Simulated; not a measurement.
# InPF6: trial inputs and their diagnosis

Aim: try 5 inputs for InPF6 as typed, read how each ends, and find what has to change.

The runs use an electronic-structure code, Gaussian basis; the settings change from run to run.

## (1) The molecule

The geometry comes from an earlier relaxation with PBE0-D4 in a triple-zeta def2 set; it is a stationary point, not always the lowest conformer. In takes a core potential in def2 sets; no spin-orbit term is included.

SMILES `F[P+](F)(F)[In-]([F])([F])[F]`, 8 atoms, charge 0, spin multiplicity 1.

Atoms are counted from 1 here; the program's logs count them from 0.

Bond lengths: F1–P2 1.543 Å, P2–F3 1.543 Å, P2–F4 1.543 Å, P2–In5 2.790 Å, In5–F6 1.935 Å, In5–F7 1.935 Å, In5–F8 1.935 Å. Angles: F1–P2–F3 100.7°, F1–P2–F4 100.7°, F1–P2–In5 117.1°, F3–P2–F4 100.7°, F3–P2–In5 117.3°, F4–P2–In5 117.3°, P2–In5–F6 94.5°, P2–In5–F7 94.9°, P2–In5–F8 94.6°, F6–In5–F7 119.4°, F6–In5–F8 119.3°, F7–In5–F8 119.4°.

## (2) Input 1

in.yaml

```yaml
crystal:
  periodic: [false, false, false]
  atoms:
    - {symbol: F, position_ang: [0.730542, -1.544618, 1.672055]}
    - {symbol: P, position_ang: [0.944786, -1.061245, 0.116661]}
    - {symbol: F, position_ang: [0.915841, -1.860394, -0.861456]}
    - {symbol: F, position_ang: [2.266280, -0.146706, 0.237126]}
    - {symbol: In, position_ang: [-1.038171, 1.551395, -0.236262]}
    - {symbol: F, position_ang: [-0.580018, 2.305646, 1.095018]}
    - {symbol: F, position_ang: [-0.354392, 1.437767, -1.954571]}
    - {symbol: F, position_ang: [-2.598004, -0.125109, -0.410016]}
basis:
  gaussian: {orbitals: x2c-TZVPPall, fitting: {mean_field: cc-pVTZ-jkfit}}
hamiltonian: {xc: {name: PBEsol}, dispersion: d3bj}
output: {forces: true}
```

On the command line:

```
$ dft run in.yaml --threads 4 --pin off --events-out ev --progress --plain --max-ram 11315MiB
```

Log:

```text
Functional definition: PBEsol
  name "PBEsol"
  cite "Perdew et al., Phys. Rev. Lett. 100, 136406 (2008) doi:10.1103/PhysRevLett.100.136406"
  cite "Perdew, Burke & Ernzerhof, Phys. Rev. Lett. 77, 3865 (1996) doi:10.1103/PhysRevLett.77.3865"
  parent pbesol
  exchange = pbesol_x
  correlation = pbesol_c
Error: <dir> the basis set cc-pVTZ-JKFIT has no functions for In
```

Run time: 0.05 s. Hardware: 4 threads of AMD EPYC 9R45, shared host.

**Diagnosis.** The program refused the input. The fitting set named has no entry for an element of this molecule. Cure: leave the fitting key out, or name a set that covers all elements and suits the basis. Its coordinates are also moved off the relaxed structure.

## (3) Input 2

in.yaml

```yaml
crystal:
  periodic: [false, false, false]
  atoms:
    - {symbol: F, position_ang: [0.665662, -1.533606, 1.633459]}
    - {symbol: P, position_ang: [0.797391, -0.842571, 0.260699]}
    - {symbol: F, position_ang: [0.863415, -2.069368, -0.672131]}
    - {symbol: F, position_ang: [2.282349, -0.426043, 0.291148]}
    - {symbol: In, position_ang: [-1.073131, 1.134634, -0.353204]}
    - {symbol: F, position_ang: [-0.602065, 2.259745, 1.149218]}
    - {symbol: F, position_ang: [-0.334705, 1.524263, -2.098784]}
    - {symbol: F, position_ang: [-2.598927, -0.047054, -0.210405]}
basis:
  gaussian: {orbitals: def2-mTZVPP, fitting: {mean_field: cc-pVTZ-jkfit}, nuclear_model: gaussian}
total_charge: -1
magnetization: {spin_polarized: false, initial_magnetization: 1}
hamiltonian: {xc: {name: SPW92}}
```

The command is unchanged.

Log:

```text
Functional definition: SPW92
  name "SPW92"
  cite "Dirac, Proc. Camb. Phil. Soc. 26, 376 (1930) doi:10.1017/S0305004100016108"
  cite "Slater, Phys. Rev. 81, 385 (1951) doi:10.1103/PhysRev.81.385"
  cite "Perdew & Wang, Phys. Rev. B 45, 13244 (1992) doi:10.1103/PhysRevB.45.13244"
  exchange = slater_x
  correlation = pw_c
Error: <dir> the basis set cc-pVTZ-JKFIT has no functions for In
```

Run time: 0.05 s. Hardware: 4 threads of AMD EPYC 9R45, shared host.

Diagnosis: Refused before any calculation. The fitting set named has no entry for an element of this molecule. Cure: leave the fitting key out, or name a set that covers all elements and suits the basis. The input also asks for charge -1 and multiplicity 2, not those of the species named; set them back first.

## (4) Input 3

in.yaml

```yaml
crystal:
  periodic: [false, false, false]
  atoms:
    - {symbol: F, position_ang: [0.665662, -1.533606, 1.633459]}
    - {symbol: P, position_ang: [0.797391, -0.842571, 0.260699]}
    - {symbol: F, position_ang: [0.863415, -2.069368, -0.672131]}
    - {symbol: F, position_ang: [2.282349, -0.426043, 0.291148]}
    - {symbol: In, position_ang: [-1.073131, 1.134634, -0.353204]}
    - {symbol: F, position_ang: [-0.602065, 2.259745, 1.149218]}
    - {symbol: Xx, position_ang: [-0.334705, 1.524263, -2.098784]}
    - {symbol: F, position_ang: [-2.598927, -0.047054, -0.210405]}
basis:
  gaussian: {orbitals: x2c-TZVPPall, fitting: {mean_field: def2-universal-jkfit}}
hamiltonian: {xc: {name: B3LYP5}}
output: {forces: true}
```

Launched as before.

Log:

```text
Error: YAML parse error: error: line 10 column 16: `Xx` is not an element symbol (H … Og, case-exact)
  --> <input>:10:16
   |
 8 |     - {symbol: In, position_ang: [-1.073131, 1.134634, -0.353204]}
 9 |     - {symbol: F, position_ang: [-0.602065, 2.259745, 1.149218]}
10 |     - {symbol: Xx, position_ang: [-0.334705, 1.524263, -2.098784]}
   |                ^ `Xx` is not an element symbol (H … Og, case-exact)
11 |     - {symbol: F, position_ang: [-2.598927, -0.047054, -0.210405]}
12 | basis:
   |
```

Wall time 0.05 s (4 threads of AMD EPYC 9R45, shared host).

**Diagnosis.** Refused before any calculation. An element symbol is wrong. To mend it, correct the symbol.

## (5) Input 4

in.yaml

```yaml
crystal:
  periodic: [false, false, false]
  atoms:
    - {symbol: F, position_ang: [0.665662, -1.533606, 1.633459]}
    - {symbol: P, position_ang: [0.797391, -0.842571, 0.260699]}
    - {symbol: F, position_ang: [0.863415, -2.069368, -0.672131]}
    - {symbol: F, position_ang: [2.282349, -0.426043, 0.291148]}
    - {symbol: In, position_ang: [-1.073131, 1.134634, -0.353204]}
    - {symbol: F, position_ang: [-0.334705, 1.824263, -2.048784]}
    - {symbol: F, position_ang: [-0.334705, 1.524263, -2.098784]}
    - {symbol: F, position_ang: [-2.598927, -0.047054, -0.210405]}
basis:
  gaussian: {orbitals: def2-mTZVP, point_charges: [{charge: -1.00, position_ang: [5.235, -0.666, 0.378]}]}
hamiltonian: {xc: {name: PBE0-DH}}
output: {forces: true}
```

Launched as before.

Log (excerpt; [...] marks lines left out):

```text
Functional definition: PBE0-DH
  name "PBE0-DH"
  cite "Brémond & Adamo, J. Chem. Phys. 135, 024106 (2011) doi:10.1063/1.3604569"
  cite "Perdew, Burke & Ernzerhof, Phys. Rev. Lett. 77, 3865 (1996) doi:10.1103/PhysRevLett.77.3865"
[...]
1498 factors; integrals over basis functions are off by at most 1.1e-3 eV
[...]
mean field -29865.31941038 eV, -1097.5302448908 hartree, gradient 8.4e-6 eV, S^2 0.000000; 2 other end points of the search recorded, 0 dependent functions left out; unrestricted orbitals would lower it
15 core orbitals not correlated, not the lowest: weight in the atoms' cores, before any rotation towards them, 0.942 or more for the frozen orbitals, at most 0.067 for the correlated occupied ones
reference -29865.31943684 eV, -1097.5302458632 hartree; 30, 30 occupied and 127, 127 virtual orbitals, 1498 factors
second order -42.59015545 eV of doubles, -0.00000000 eV of singles
[...]
Total energy: -29870.64320627 eV, -1097.7258907812 hartree
Atom 0 at     0.665662    -1.533606     1.633459 Å, force     0.041181    -0.678525     0.955411 eV/Å
Atom 1 at     0.797391    -0.842571     0.260699 Å, force     0.661922     0.718250    -0.095154 eV/Å
Atom 2 at     0.863415    -2.069368    -0.672131 Å, force     0.037710    -0.705951    -0.447806 eV/Å
Atom 3 at     2.282349    -0.426043     0.291148 Å, force    -0.579685    -0.010651    -0.033204 eV/Å
Atom 4 at    -1.073131     1.134634    -0.353204 Å, force    -5.955099    -4.049184    12.335884 eV/Å
Atom 5 at    -0.334705     1.824263    -2.048784 Å, force     3.598018  6438.266369  1063.674894 eV/Å
Atom 6 at    -0.334705     1.524263    -2.098784 Å, force     2.910315 -6432.791107 -1077.478057 eV/Å
Atom 7 at    -2.598927    -0.047054    -0.210405 Å, force    -0.564450    -0.745420     1.077877 eV/Å
Dipole moment:     0.987396     0.264184     0.281870 e Å
```

It took 6.5 s on 4 threads of AMD EPYC 9R45, shared host; peak memory 0.66 GiB.

What is wrong: The run converged, but a converged run isn't a right one. One atom was put on top of another. The shortest distance is 0.30 Å (F6–F7), against 1.54 Å in the relaxed molecule. Its energy is no property of the relaxed molecule. Fix: restore the atom's position, and remove the point charge.

## (6) Input 5

in.yaml

```yaml
crystal:
  periodic: [false, false, false]
  atoms:
    - {symbol: F, position_ang: [0.668681, -1.802513, 1.453660]}
    - {symbol: P, position_ang: [0.815803, -0.700552, 0.171796]}
    - {symbol: F, position_ang: [1.032263, -2.348230, -0.820588]}
    - {symbol: F, position_ang: [2.115594, -0.490773, 0.190844]}
    - {symbol: In, position_ang: [-0.792583, 1.086186, -0.386232]}
    - {symbol: F, position_ang: [-0.595149, 2.225895, 1.142777]}
    - {symbol: F, position_ang: [-0.255537, 1.297979, -1.916688]}
    - {symbol: F, position_ang: [-2.535893, 0.061627, -0.203059]}
basis:
  gaussian: {orbitals: def2-TZVP}
magnetization: {spin_polarized: true, initial_magnetization: 1}
hamiltonian: {xc: {name: PBE-QIDH}, pseudopotentials: {relativity: none}}
output: {forces: true}
```

Same command.

Log:

```text
Error: a molecule whose nuclei and cores have a total charge of 90 cannot have a net charge of 0 together with 1 unpaired electrons
```

Wall time 0.05 s (4 threads of AMD EPYC 9R45, shared host).

**Diagnosis.** The program refused the input. The number of unpaired electrons doesn't fit the electron count. Its coordinates are also moved off the relaxed structure (shortest distance 1.32 Å, against 1.54 Å), and have to be restored too. Fix: make charge and initial_magnetization agree: an even electron count takes an even number of unpaired electrons.

## (7) Summary

```
input                level      ended                                                               cause    time
    1  PBEsol/x2c-TZVPPall    refused  the fitting set named has no entry for an element of this molecule  0.05 s
    2    SPW92/def2-mTZVPP    refused  the fitting set named has no entry for an element of this molecule  0.05 s
    3  B3LYP5/x2c-TZVPPall    refused                                          an element symbol is wrong  0.05 s
    4   PBE0-DH/def2-mTZVP  converged                                  one atom was put on top of another   6.5 s
    5   PBE-QIDH/def2-TZVP    refused     the number of unpaired electrons doesn't fit the electron count  0.05 s
```

In words: 4 refused, 1 converged. A refusal costs next to no computing time. The dangerous case is the input that converges on a wrong geometry, charge, spin, basis or grid: often only a look at the input shows it.
